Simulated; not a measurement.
# SrAlGeH: structure types compared, part 3 of 4

Aim: relax 2 candidate structures of SrAlGeH by the same steps and rank them by energy.

DFT PBE, scalar-relativistic, plane waves, PAW. Earlier steps stand in the parts before.

**6. Coarse relaxation (candidate B)**

File input.yaml:

```yaml
crystal:
  lattice:
    - [4.1211255155, 0.0, 0.0]
    - [0.0, 4.1211255155, 0.0]
    - [0.0, 0.0, 9.0204312029]
  atoms:
    - { symbol: Sr, position: [0.5, 0.0, 0.1677] }
    - { symbol: Sr, position: [0.0, 0.5, 0.8323] }
    - { symbol: Al, position: [0.5, 0.5, 0.0] }
    - { symbol: Al, position: [0.0, 0.0, 0.0] }
    - { symbol: Ge, position: [0.5, 0.0, 0.6648] }
    - { symbol: Ge, position: [0.0, 0.5, 0.3352] }
    - { symbol: H, position: [0.5, 0.5, 0.5] }
    - { symbol: H, position: [0.0, 0.0, 0.5] }
basis:
  ecutwfc: 420
kpoints:
  mp_grid: { grid: [4, 4, 2] }
hamiltonian:
  xc: pbe
scf:
  occupations: { method: gaussian, width: 0.1 }
  lower_state_search: "off"
output:
  forces: true
  stress: true
  eigenvalues: true
relax:
  adjacent_minimum: "off"
  f_tol: 0.04
  max_steps: 70
  cell: { stress_tol: 0.4 }
```

Launch:

```console
> dft run input.yaml --threads 1 --pin off --max-ram 2560MiB --backend cpu --events-out ev --progress --plain --runs-dir out
```

The log of the run:

```text
Warning: RAYON_NUM_THREADS=1 ignored (pool sized by the plan → 1); use --threads N
Engine: dft, aarch64-unknown-linux-gnu
Pseudopotentials: kind: paw
Pseudopotential: Sr, paw, valence charge 10, recommended cutoff 420 eV (normal), Sr.paw
Pseudopotential: Al, paw, valence charge 3, recommended cutoff 420 eV (normal), Al.paw
Pseudopotential: Ge, paw, valence charge 14, recommended cutoff 420 eV (normal), Ge.paw
Pseudopotential: H, paw, valence charge 1, recommended cutoff 420 eV (normal), H.paw
Functional definition: PBE
  parameter kappa = 0.804
  parameter beta = 0.06672455060314922
  exchange = pbe_x(kappa = kappa, mu = beta*pi^2/3)
  correlation = pbe_c(beta = beta)
Crystal: 8 atoms, lattice volume = 153.200 Å³
Basis set: ecut = 420 eV, 3007 PW (Γ), exchange–correlation on 60×60×128 points (8 copies of the dense FFT grid, shifted against one another)
Bands: 36, of which v1, the nominal top of the filled ones, is band 28 counted from 1 (27 counted from 0)
Symmetry: 16 space group operations
Space group: P4/nmm (ITA 129), of the structure as read, at distance tolerance 5.4e-5 Å
k-points: 12 of 32
Non-local potential: Sr, projectors of the file, l = 0: 3, l = 1: 2, l = 2: 2
Non-local potential: Al, projectors of the file, l = 0: 2, l = 1: 2, l = 2: 1
Non-local potential: Ge, projectors of the file, l = 0: 2, l = 1: 2, l = 2: 3, l = 3: 1
Non-local potential: H, projectors of the file, l = 0: 2, l = 1: 1
PAW form: soft (Blöchl's): semilocal exchange-correlation on the pseudo side does not see the compensation charge
PAW one-centre angular grid: Sr, 110 points (default); XC on 64 Gauss nodes
PAW one-centre angular grid: Al, 110 points (default); XC on 64 Gauss nodes
PAW one-centre angular grid: Ge, 590 points (default); XC on 64 Gauss nodes
PAW one-centre angular grid: H, 110 points (default); XC on 64 Gauss nodes
Initial density: superposition of atomic densities (neutral atoms: chi_scale 0, normalization atom), corrected by the library's trained network
Initial wavefunctions: pseudopotential atomic-orbital guess
Functional: x = pbe(κ = 0.804, μ = 0.2195149727645171), c = pbe(β = 0.06672455060314922)
SCF iter   1: F=—  HF=-16775.632055 eV  |F-HF|=—  |Δ(HF+E_count)|=         —  Δρ=4.11e-3  dr2=1.08e-1  ethr=1.77e-3  ⟨swp⟩=10.6  Hψ=2451  notcnv=0
preconditioner: auto → Kerker (q_TF=auto, 2.307 Å⁻¹)  [metal: Δε(μ)=0.101 eV  Ē_g=5.497 eV  σ=0.100 eV  W_gap=0.47  n_scr=38 (ndim 8)  ℏωp=13.4 eV  f_vac=0.000  D(μ)=3.54/eV (n_scr^D=16)]
SCF iter   2: F=—  HF=-16775.622004 eV  |F-HF|=—  |Δ(HF+E_count)|=   1.01e-2  Δρ=2.27e-3  dr2=4.47e-2  ethr=1.92e-4  ⟨swp⟩=1.0  Hψ=528  notcnv=0
SCF iter   3: F=—  HF=-16775.617722 eV  |F-HF|=—  |Δ(HF+E_count)|=   4.28e-3  Δρ=5.31e-4  dr2=7.34e-4  ethr=7.98e-5  ⟨swp⟩=1.9  Hψ=439  notcnv=0
SCF iter   4: F=—  HF=-16775.617757 eV  |F-HF|=—  |Δ(HF+E_count)|=   3.42e-5  Δρ=2.51e-4  dr2=3.80e-4  ethr=1.31e-6  ⟨swp⟩=2.1  Hψ=525  notcnv=0
SCF iter   5: F=—  HF=-16775.617791 eV  |F-HF|=—  |Δ(HF+E_count)|=   3.42e-5  Δρ=8.24e-5  dr2=4.40e-5  ethr=6.79e-7  ⟨swp⟩=2.4  Hψ=628  notcnv=0
SCF iter   6: F=—  HF=-16775.617920 eV  |F-HF|=—  |Δ(HF+E_count)|=   1.29e-4  Δρ=5.89e-5  dr2=5.42e-6  ethr=7.86e-8  ⟨swp⟩=2.0  Hψ=710  notcnv=0
SCF iter   7: F=—  HF=-16775.617916 eV  |F-HF|=—  |Δ(HF+E_count)|=   3.76e-6  Δρ=1.94e-5  dr2=1.83e-6  ethr=9.68e-9  ⟨swp⟩=2.0  Hψ=711  notcnv=0
SCF iter   8: F=-16775.617917 eV  HF=-16775.617917 eV  |F-HF|=8.17e-9  |Δ(HF+E_count)|=   4.44e-7  Δρ=4.69e-6  dr2=4.32e-8  ethr=1.79e-10  ⟨swp⟩=9.7  Hψ=2232  notcnv=0
SCF 1 converged in 8 iterations: F = -16775.617917 eV  dr2 = 4.32e-8
relax step   1: F+E_penalty+E_count = -16775.61791660 eV  Δ(F+E_penalty+E_count) = +0.000e0 eV  max|allowed force component| = 6.791e0 eV/Å  Δτ_max = 0.0000 Å  P = +14.315 GPa  Ω = 153.200 Å³  (8 SCF iters, dr2 threshold 1.00e-7 eV, accepted)
Crystal: 8 atoms, lattice volume = 158.696 Å³
Basis set: ecut = 420 eV, 3087 PW (Γ), exchange–correlation on 60×60×128 points (8 copies of the dense FFT grid, shifted against one another)
Initial density: handed on by an earlier stage of this run
Initial wavefunctions: those handed on with the density
SCF iter   1: F=—  HF=-16779.334268 eV  |F-HF|=—  |Δ(HF+E_count)|=         —  Δρ=2.81e-2  dr2=1.50e1  ethr=3.10e-3  ⟨swp⟩=8.5  Hψ=2210  notcnv=0
preconditioner: auto → Kerker (q_TF=auto, 2.293 Å⁻¹)  [metal: Δε(μ)=0.068 eV  Ē_g=5.506 eV  σ=0.100 eV  W_gap=0.34  n_scr=38 (ndim 8)  ℏωp=13.2 eV  f_vac=0.000  D(μ)=6.69/eV (n_scr^D=54)]
SCF iter   2: F=—  HF=-16778.400831 eV  |F-HF|=—  |Δ(HF+E_count)|=   9.33e-1  Δρ=8.15e-3  dr2=1.37e0  ethr=3.10e-3  ⟨swp⟩=2.7  Hψ=627  notcnv=0  defer=25
SCF iter   3: F=—  HF=-16778.279377 eV  |F-HF|=—  |Δ(HF+E_count)|=   1.21e-1  Δρ=4.36e-3  dr2=2.79e-1  ethr=2.45e-3  ⟨swp⟩=1.2  Hψ=432  notcnv=0  defer=25
SCF iter   4: F=—  HF=-16778.248888 eV  |F-HF|=—  |Δ(HF+E_count)|=   3.05e-2  Δρ=2.28e-3  dr2=5.09e-2  ethr=4.98e-4  ⟨swp⟩=2.8  Hψ=829  notcnv=0  defer=28
SCF iter   5: F=—  HF=-16778.240036 eV  |F-HF|=—  |Δ(HF+E_count)|=   8.85e-3  Δρ=1.32e-3  dr2=6.25e-3  ethr=9.10e-5  ⟨swp⟩=2.7  Hψ=696  notcnv=0  defer=28
SCF iter   6: F=—  HF=-16778.240012 eV  |F-HF|=—  |Δ(HF+E_count)|=   2.45e-5  Δρ=3.41e-4  dr2=4.69e-4  ethr=1.12e-5  ⟨swp⟩=1.8  Hψ=458  notcnv=0  defer=28
SCF iter   7: F=—  HF=-16778.240286 eV  |F-HF|=—  |Δ(HF+E_count)|=   2.74e-4  Δρ=1.13e-4  dr2=9.87e-5  ethr=8.37e-7  ⟨swp⟩=2.1  Hψ=544  notcnv=0  defer=28
SCF iter   8: F=—  HF=-16778.240308 eV  |F-HF|=—  |Δ(HF+E_count)|=   2.23e-5  Δρ=3.48e-5  dr2=7.00e-6  ethr=1.76e-7  ⟨swp⟩=2.0  Hψ=481  notcnv=0  defer=28
SCF iter   9: F=-16778.240310 eV  HF=-16778.240310 eV  |F-HF|=3.33e-8  |Δ(HF+E_count)|=   1.69e-6  Δρ=9.41e-6  dr2=2.02e-7  ethr=1.43e-9  ⟨swp⟩=12.3  Hψ=2314  notcnv=0
SCF 2 converged in 9 iterations: F = -16778.240310 eV  dr2 = 2.02e-7
relax step   2: F+E_penalty+E_count = -16778.24030994 eV  Δ(F+E_penalty+E_count) = -2.622e0 eV  max|allowed force component| = 4.737e0 eV/Å  Δτ_max = 0.1950 Å  P = +8.320 GPa  Ω = 158.696 Å³  energy of the carried Pulay correction = -1.417e-3 eV  (9 SCF iters, dr2 threshold 8.00e-7 eV, accepted)
Crystal: 8 atoms, lattice volume = 162.310 Å³
Basis set: ecut = 420 eV, 3107 PW (Γ), exchange–correlation on 60×60×128 points (8 copies of the dense FFT grid, shifted against one another)
SCF iter   1: F=—  HF=-16780.803575 eV  |F-HF|=—  |Δ(HF+E_count)|=         —  Δρ=2.32e-2  dr2=1.09e1  ethr=3.10e-3  ⟨swp⟩=9.7  Hψ=1983  notcnv=0
preconditioner: auto → Kerker (q_TF=auto, 2.285 Å⁻¹)  [metal: Δε(μ)=0.021 eV  Ē_g=5.518 eV  σ=0.100 eV  W_gap=0.12  n_scr=38 (ndim 8)  ℏωp=13.0 eV  f_vac=0.000  D(μ)=7.40/eV (n_scr^D=56)]
SCF iter   2: F=—  HF=-16780.118303 eV  |F-HF|=—  |Δ(HF+E_count)|=   6.85e-1  Δρ=7.76e-3  dr2=1.24e0  ethr=3.10e-3  ⟨swp⟩=2.6  Hψ=603  notcnv=0  defer=24
preconditioner: auto → Resta (q_TF=auto, 2.285 Å⁻¹)  ε∞=6.7  [insulator: Δε(μ)=0.124 eV  Ē_g=5.439 eV  σ=0.100 eV  W_gap=0.61  n_scr=38 (ndim 8)  ℏωp=13.0 eV  f_vac=0.000  D(μ)=3.48/eV (n_scr^D=16)  ε∞_Penn≈6.7]
SCF iter   3: F=—  HF=-16779.998140 eV  |F-HF|=—  |Δ(HF+E_count)|=   1.20e-1  Δρ=3.17e-3  dr2=8.37e-2  ethr=2.22e-3  ⟨swp⟩=2.0  Hψ=504  notcnv=0  defer=26
SCF iter   4: F=—  HF=-16779.987811 eV  |F-HF|=—  |Δ(HF+E_count)|=   1.03e-2  Δρ=1.78e-3  dr2=9.00e-3  ethr=1.49e-4  ⟨swp⟩=2.2  Hψ=802  notcnv=0  defer=26
SCF iter   5: F=—  HF=-16779.985433 eV  |F-HF|=—  |Δ(HF+E_count)|=   2.38e-3  Δρ=7.97e-4  dr2=6.21e-3  ethr=1.61e-5  ⟨swp⟩=2.0  Hψ=720  notcnv=0  defer=26
SCF iter   6: F=—  HF=-16779.984997 eV  |F-HF|=—  |Δ(HF+E_count)|=   4.36e-4  Δρ=2.49e-4  dr2=3.13e-4  ethr=1.11e-5  ⟨swp⟩=1.6  Hψ=420  notcnv=0  defer=26
SCF iter   7: F=—  HF=-16779.985142 eV  |F-HF|=—  |Δ(HF+E_count)|=   1.45e-4  Δρ=4.62e-5  dr2=6.18e-6  ethr=5.60e-7  ⟨swp⟩=2.1  Hψ=494  notcnv=0  defer=26
SCF iter   8: F=-16779.985143 eV  HF=-16779.985143 eV  |F-HF|=2.43e-7  |Δ(HF+E_count)|=   1.12e-6  Δρ=1.21e-5  dr2=2.55e-7  ethr=1.43e-9  ⟨swp⟩=13.1  Hψ=2352  notcnv=0
SCF 3 converged in 8 iterations: F = -16779.985143 eV  dr2 = 2.55e-7
relax step   3: F+E_penalty+E_count = -16779.98514328 eV  Δ(F+E_penalty+E_count) = -1.745e0 eV  max|allowed force component| = 3.416e0 eV/Å  Δτ_max = 0.1949 Å  P = +4.847 GPa  Ω = 162.310 Å³  energy of the carried Pulay correction = -2.322e-3 eV  (8 SCF iters, dr2 threshold 8.00e-7 eV, accepted)
[... from here on, the SCF cycles and remarks between the steps are left out ...]
relax step   4: F+E_penalty+E_count = -16781.22377299 eV  Δ(F+E_penalty+E_count) = -1.239e0 eV  max|allowed force component| = 2.478e0 eV/Å  Δτ_max = 0.1949 Å  P = +2.486 GPa  Ω = 164.913 Å³  energy of the carried Pulay correction = -2.961e-3 eV  (8 SCF iters, dr2 threshold 8.00e-7 eV, accepted)
relax step   5: F+E_penalty+E_count = -16782.17353897 eV  Δ(F+E_penalty+E_count) = -9.498e-1 eV  max|allowed force component| = 1.959e0 eV/Å  Δτ_max = 0.1949 Å  P = +0.771 GPa  Ω = 166.092 Å³  energy of the carried Pulay correction = -3.248e-3 eV  (8 SCF iters, dr2 threshold 8.00e-7 eV, accepted)
relax step   6: F+E_penalty+E_count = -16783.08190055 eV  Δ(F+E_penalty+E_count) = -9.084e-1 eV  max|allowed force component| = 1.598e0 eV/Å  Δτ_max = 0.1949 Å  P = -0.594 GPa  Ω = 165.377 Å³  energy of the carried Pulay correction = -3.074e-3 eV  (8 SCF iters, dr2 threshold 8.00e-7 eV, accepted)
relax step   7: F+E_penalty+E_count = -16784.30643158 eV  Δ(F+E_penalty+E_count) = -1.225e0 eV  max|allowed force component| = 1.855e0 eV/Å  Δτ_max = 0.1947 Å  P = -2.142 GPa  Ω = 162.682 Å³  energy of the carried Pulay correction = -2.414e-3 eV  (8 SCF iters, dr2 threshold 8.00e-7 eV, accepted)
relax step   8: F+E_penalty+E_count = -16785.58023915 eV  Δ(F+E_penalty+E_count) = -1.274e0 eV  max|allowed force component| = 2.184e0 eV/Å  Δτ_max = 0.1955 Å  P = -2.596 GPa  Ω = 158.793 Å³  energy of the carried Pulay correction = -1.442e-3 eV  (8 SCF iters, dr2 threshold 8.00e-7 eV, accepted)
relax step   9: F+E_penalty+E_count = -16786.66441620 eV  Δ(F+E_penalty+E_count) = -1.084e0 eV  max|allowed force component| = 2.211e0 eV/Å  Δτ_max = 0.1970 Å  P = -2.197 GPa  Ω = 154.665 Å³  energy of the carried Pulay correction = -3.827e-4 eV  (8 SCF iters, dr2 threshold 8.00e-7 eV, accepted)
relax step  10: F+E_penalty+E_count = -16787.57875955 eV  Δ(F+E_penalty+E_count) = -9.143e-1 eV  max|allowed force component| = 1.786e0 eV/Å  Δτ_max = 0.1934 Å  P = -1.448 GPa  Ω = 151.068 Å³  energy of the carried Pulay correction = +5.637e-4 eV  (7 SCF iters, dr2 threshold 8.00e-7 eV, accepted)
relax step  11: F+E_penalty+E_count = -16788.24669694 eV  Δ(F+E_penalty+E_count) = -6.679e-1 eV  max|allowed force component| = 1.294e0 eV/Å  Δτ_max = 0.1948 Å  P = -0.489 GPa  Ω = 148.059 Å³  energy of the carried Pulay correction = +1.373e-3 eV  (8 SCF iters, dr2 threshold 8.00e-7 eV, accepted)
relax step  12: F+E_penalty+E_count = -16788.62372549 eV  Δ(F+E_penalty+E_count) = -3.770e-1 eV  max|allowed force component| = 4.141e-1 eV/Å  Δτ_max = 0.1951 Å  P = +1.120 GPa  Ω = 146.855 Å³  energy of the carried Pulay correction = +1.701e-3 eV  (8 SCF iters, dr2 threshold 8.00e-7 eV, accepted)
relax step  13: F+E_penalty+E_count = -16788.79430027 eV  Δ(F+E_penalty+E_count) = -1.706e-1 eV  max|allowed force component| = 1.805e-1 eV/Å  Δτ_max = 0.1546 Å  P = +0.613 GPa  Ω = 152.820 Å³  energy of the carried Pulay correction = +9.984e-5 eV  (8 SCF iters, dr2 threshold 8.00e-7 eV, accepted)
relax step  14: F+E_penalty+E_count = -16788.81253268 eV  Δ(F+E_penalty+E_count) = -1.823e-2 eV  max|allowed force component| = 2.828e-1 eV/Å  Δτ_max = 0.0850 Å  P = +1.193 GPa  Ω = 154.146 Å³  energy of the carried Pulay correction = -2.475e-4 eV  (7 SCF iters, dr2 threshold 8.00e-7 eV, accepted)
relax step  15: F+E_penalty+E_count = -16788.81947933 eV  Δ(F+E_penalty+E_count) = -6.947e-3 eV  max|allowed force component| = 1.432e-1 eV/Å  Δτ_max = 0.0298 Å  P = -1.306 GPa  Ω = 161.077 Å³  energy of the carried Pulay correction = -2.016e-3 eV  (7 SCF iters, dr2 threshold 8.00e-7 eV, accepted)
relax step  16: F+E_penalty+E_count = -16788.83842744 eV  Δ(F+E_penalty+E_count) = -1.895e-2 eV  max|allowed force component| = 2.927e-2 eV/Å  Δτ_max = 0.0142 Å  P = -0.089 GPa  Ω = 157.416 Å³  energy of the carried Pulay correction = -1.092e-3 eV  (7 SCF iters, dr2 threshold 8.00e-7 eV, accepted)
Basis set: ecut = 420 eV, 3033 PW (Γ), exchange–correlation on 60×60×120 points (8 copies of the dense FFT grid, shifted against one another)
Initial wavefunctions: pseudopotential atomic-orbital guess (no wavefunctions were taken with the density)
iter 1 solved again at ethr=1.45e-6 eV; its pass at ethr=3.10e-3 eV (dr2=8.10e-4 eV) is discarded
SCF iter   1: F=—  HF=-16788.832276 eV  |F-HF|=—  |Δ(HF+E_count)|=         —  Δρ=7.01e-4  dr2=1.95e-5  ethr=1.45e-6  ⟨swp⟩=3.1  Hψ=3505  notcnv=0
preconditioner: auto → Kerker (q_TF=auto, 2.297 Å⁻¹)  [metal: Δε(μ)=0.030 eV  Ē_g=6.887 eV  σ=0.100 eV  W_gap=0.17  n_scr=38 (ndim 8)  ℏωp=13.2 eV  f_vac=0.000  D(μ)=2.23/eV (n_scr^D=8)]
SCF iter   2: F=—  HF=-16788.838115 eV  |F-HF|=—  |Δ(HF+E_count)|=   5.84e-3  Δρ=3.54e-4  dr2=4.33e-6  ethr=3.49e-8  ⟨swp⟩=2.2  Hψ=576  notcnv=0
SCF iter   3: F=—  HF=-16788.840008 eV  |F-HF|=—  |Δ(HF+E_count)|=   1.89e-3  Δρ=2.94e-5  dr2=1.08e-7  ethr=7.74e-9  ⟨swp⟩=2.0  Hψ=520  notcnv=0
SCF iter   4: F=—  HF=-16788.840020 eV  |F-HF|=—  |Δ(HF+E_count)|=   1.26e-5  Δρ=2.87e-6  dr2=2.53e-8  ethr=1.92e-10  ⟨swp⟩=2.0  Hψ=746  notcnv=0
SCF iter   5: F=—  HF=-16788.840020 eV  |F-HF|=—  |Δ(HF+E_count)|=   3.44e-9  Δρ=1.58e-6  dr2=1.62e-8  ethr=4.52e-11  ⟨swp⟩=2.0  Hψ=584  notcnv=0
SCF iter   6: F=-16788.840020 eV  HF=-16788.840020 eV  |F-HF|=1.44e-9  |Δ(HF+E_count)|=  7.82e-10  Δρ=4.31e-7  dr2=1.77e-9  ethr=9.14e-12  ⟨swp⟩=4.0  Hψ=1764  notcnv=0
SCF 17 converged in 6 iterations: F = -16788.840020 eV  dr2 = 1.77e-9
relax step  17: F+E_penalty+E_count = -16788.84002025 eV  Δ(F+E_penalty+E_count) = -1.593e-3 eV  max|allowed force component| = 2.935e-2 eV/Å  Δτ_max = 0.0000 Å  P = -0.075 GPa  Ω = 157.416 Å³  stress off target by 1.51e-1 GPa  SCF on the basis re-selected at this cell (its energy is not comparable with the rows above)  (6 SCF iters)
basis re-selected at this cell: Δ(F+E_penalty+E_count) = -1.593e-3 eV, ΔP = +0.014 GPa vs the last step (what re-selecting the basis moved, of the pressure what is left beyond the Pulay correction that the steps carried, after the strain that the cell walked since its last selection, with what the two solves' SCF thresholds leave and, on support functions, any second-order correction that the steps lacked; it is no measure of the basis error at this ecutwfc). The dense FFT grid was sized anew with the basis: this SCF ran on 30×30×60 points, the steps before it on 30×30×64, so part of this shift can come from that change (see relax.cell in the input reference). This SCF's stress stands 1.51e-1 GPa from its target on what of the cell is left free (relax.cell.stress_tol is 4.00e-1 GPa) and its largest allowed force component is 2.93e-2 eV/Å (relax.f_tol is 4.00e-2 eV/Å): within both
SCF converged after 6 iterations
Free energy (F): -16788.840020 eV
Harris-Foulkes:  -16788.840020 eV  (|F-HF|=1.44e-9)
Internal energy: -16788.828816 eV  (E = F + TS)
E sigma→0 (E₀):  -16788.834418 eV
Entropy (-TS):   -0.011204 eV (-1.401 meV/atom)
Fermi energy:    7.538796 eV
--- Per-component energies (eV) ---
  E_band       = -478.885583
  E_kinetic    = 786.157039
  E_local      = -6673.027344  (includes V_loc(G=0)·N_el)
  E_nonlocal   = 1262.124267
  E_hartree    = 2697.736016
  E_xc         = -596.263665
  E_vxc        = -535.865134  (∫ρ·V_xc dr)
  E_paw        = -10363.348609  (= ΣΔE_a)
  E_vpaw       = -713.745399  (= ΣTr[D̂ρ^β])
  E_aug_tail   = -0.001762  (compensation charges beyond the density's cutoff)
  E_ewald      = -3902.204757
  E_smearing   = -0.011204  (= −TS)
  E_closure    = 0.000000  (closes the sum)
  Σ components = -16788.840020   (vs F -16788.840020, Δ=0.00e0)
--- Forces (eV/Å), atoms counted from 1 ---
  atom   1  Sr     0.00000000     0.00000000     0.01274455
  atom   2  Sr     0.00000000     0.00000000    -0.01274455
  atom   3  Al     0.00000000     0.00000000     0.00000000
  atom   4  Al     0.00000000     0.00000000    -0.00000000
  atom   5  Ge     0.00000000     0.00000000    -0.02934725
  atom   6  Ge     0.00000000     0.00000000     0.02934725
  atom   7  H      0.00000000     0.00000000     0.00000000
  atom   8  H      0.00000000     0.00000000     0.00000000
  max |Σ_I F_I| component: 3.47e-18 eV/Å
--- Stress (GPa, compression-positive) ---
       -0.151268       0.000000       0.000000
        0.000000      -0.151268       0.000000
        0.000000       0.000000       0.077724
  P = ⅓ Tr σ = -0.0749 GPa (-0.749 kbar)
--- Band table (eV; the first three rows and the last of 12) ---
  k-point 0: bands = ["-27.5501", "-27.5228", "-16.2297", "-16.2283", "-16.2257", "-16.2257", "-16.2227", "-16.2227", "-16.2170", "-16.2158", "-16.2083", "-16.2074", "-9.7562", "-9.5622", "-9.5444", "-9.5444", "-9.4523", "-9.4523", "-3.1577", "-0.9213", "2.4966", "5.0263", "5.0263", "5.0543", "5.1162", "6.3036", "7.0265", "7.5348", "7.5348", "7.5754", "8.9847", "10.8563", "11.2197", "11.2197", "12.2207", "12.2842"]
  k-point 1: bands = ["-27.5501", "-27.5228", "-16.2297", "-16.2283", "-16.2257", "-16.2257", "-16.2227", "-16.2227", "-16.2170", "-16.2158", "-16.2084", "-16.2074", "-9.7515", "-9.5677", "-9.5443", "-9.5443", "-9.4524", "-9.4524", "-3.1228", "-1.0299", "3.2647", "3.6446", "5.0212", "5.0212", "5.0882", "6.8088", "7.2882", "7.5648", "7.5648", "8.4467", "9.8912", "9.9165", "10.7580", "10.7633", "11.1708", "11.1708"]
  k-point 2: bands = ["-27.5429", "-27.5235", "-16.2282", "-16.2270", "-16.2257", "-16.2252", "-16.2237", "-16.2232", "-16.2174", "-16.2166", "-16.2076", "-16.2069", "-9.7399", "-9.6663", "-9.5242", "-9.5240", "-9.5229", "-9.4587", "-2.7095", "-0.8643", "2.9291", "3.0141", "4.1774", "4.9990", "5.4253", "6.6358", "6.7475", "7.3604", "7.6742", "9.6053", "9.7692", "10.5757", "10.6835", "10.7893", "11.1720", "11.4772"]
  k-point 11: bands = ["-27.5237", "-27.5237", "-16.2279", "-16.2279", "-16.2232", "-16.2232", "-16.2228", "-16.2228", "-16.2186", "-16.2186", "-16.2056", "-16.2056", "-9.7239", "-9.7239", "-9.6067", "-9.6067", "-9.5474", "-9.5474", "-0.7278", "-0.7278", "1.8517", "1.8517", "4.7815", "4.7815", "4.8406", "4.8406", "4.8898", "4.8898", "9.0425", "9.0425", "9.7659", "9.7659", "10.7572", "10.7572", "13.5206", "13.5206"]
--- Relaxed structure (16 steps of the walk, 16 accepted, 1 SCFs on fresh bases) ---
  F+E_penalty+E_count = -16788.84002025 eV   max|allowed force component| = 2.935e-2 eV/Å   (the final SCF, on the basis selected at the relaxed cell)
  cell:  # Å, volume = 157.4156 Å³
    - [4.224780521040338, 2.1508229849942333e-33, 0.0]
    - [1.260827267065585e-33, 4.224780521040338, 0.0]
    - [0.0, 0.0, 8.81941028412749]
  atoms:
    - { symbol: Sr, position: [0.5, -6.668823315101266e-36, 0.3520401669727871] }
    - { symbol: Sr, position: [-2.3807813329407893e-34, 0.5, 0.6479598330272128] }
    - { symbol: Al, position: [0.5, 0.5, -7.211643089547261e-19] }
    - { symbol: Al, position: [3.936630933221e-34, -4.7993849914411346e-35, -7.211643089547261e-19] }
    - { symbol: Ge, position: [0.5, 6.383016601596918e-35, 0.8274074101433052] }
    - { symbol: Ge, position: [2.9526799961904906e-34, 0.5, 0.1725925898566948] }
    - { symbol: H, position: [0.5, 0.5, 0.5] }
    - { symbol: H, position: [-3.952775304462861e-34, 6.500533932898102e-35, 0.5] }
```

Run time: 83 s. Hardware: 1 thread of Arm Neoverse V2, shared host; peak memory 0.42 GiB.

Step by step:

| step | energy from step 1 (eV/cell) | largest force component (eV/Å) | pressure (GPa) | volume (Å³) |
| --- | --- | --- | --- | --- |
| 1 | 0.0000 | 6.7908 | 14.32 | 153.20 |
| 2 | -2.6224 | 4.7368 | 8.32 | 158.70 |
| 3 | -4.3672 | 3.4157 | 4.85 | 162.31 |
| 4 | -5.6059 | 2.4780 | 2.49 | 164.91 |
| 5 | -6.5556 | 1.9586 | 0.77 | 166.09 |
| 6 | -7.4640 | 1.5977 | -0.59 | 165.38 |
| 7 | -8.6885 | 1.8553 | -2.14 | 162.68 |
| 8 | -9.9623 | 2.1841 | -2.60 | 158.79 |
| 9 | -11.0465 | 2.2110 | -2.20 | 154.66 |
| 10 | -11.9608 | 1.7860 | -1.45 | 151.07 |
| 11 | -12.6288 | 1.2941 | -0.49 | 148.06 |
| 12 | -13.0058 | 0.4141 | 1.12 | 146.85 |
| 13 | -13.1764 | 0.1805 | 0.61 | 152.82 |
| 14 | -13.1946 | 0.2828 | 1.19 | 154.15 |
| 15 | -13.2016 | 0.1432 | -1.31 | 161.08 |
| 16 | -13.2205 | 0.0293 | -0.09 | 157.42 |
| 17 | -13.2221 | 0.0293 | -0.07 | 157.42 |

Step 1 is the start. Step 17 repeats the geometry before it on a plane-wave basis chosen anew for that cell, so its energy need not be comparable with the rows above.

|  | before | after | change |
| --- | --- | --- | --- |
| a (Å) | 4.121 | 4.225 | +2.5 % |
| b (Å) | 4.121 | 4.225 | +2.5 % |
| c (Å) | 9.020 | 8.819 | -2.2 % |
| volume (Å³/atom) | 19.15 | 19.68 | +2.8 % |
| shortest distance (Å) | 2.541 | 2.483 | -2.3 % |
| space group (0.01 Å) | P4/nmm | P4/nmm | same |

The run keeps the 16 symmetry operations of the start, so it could not have lowered the symmetry.

[end of part 3 of 4]
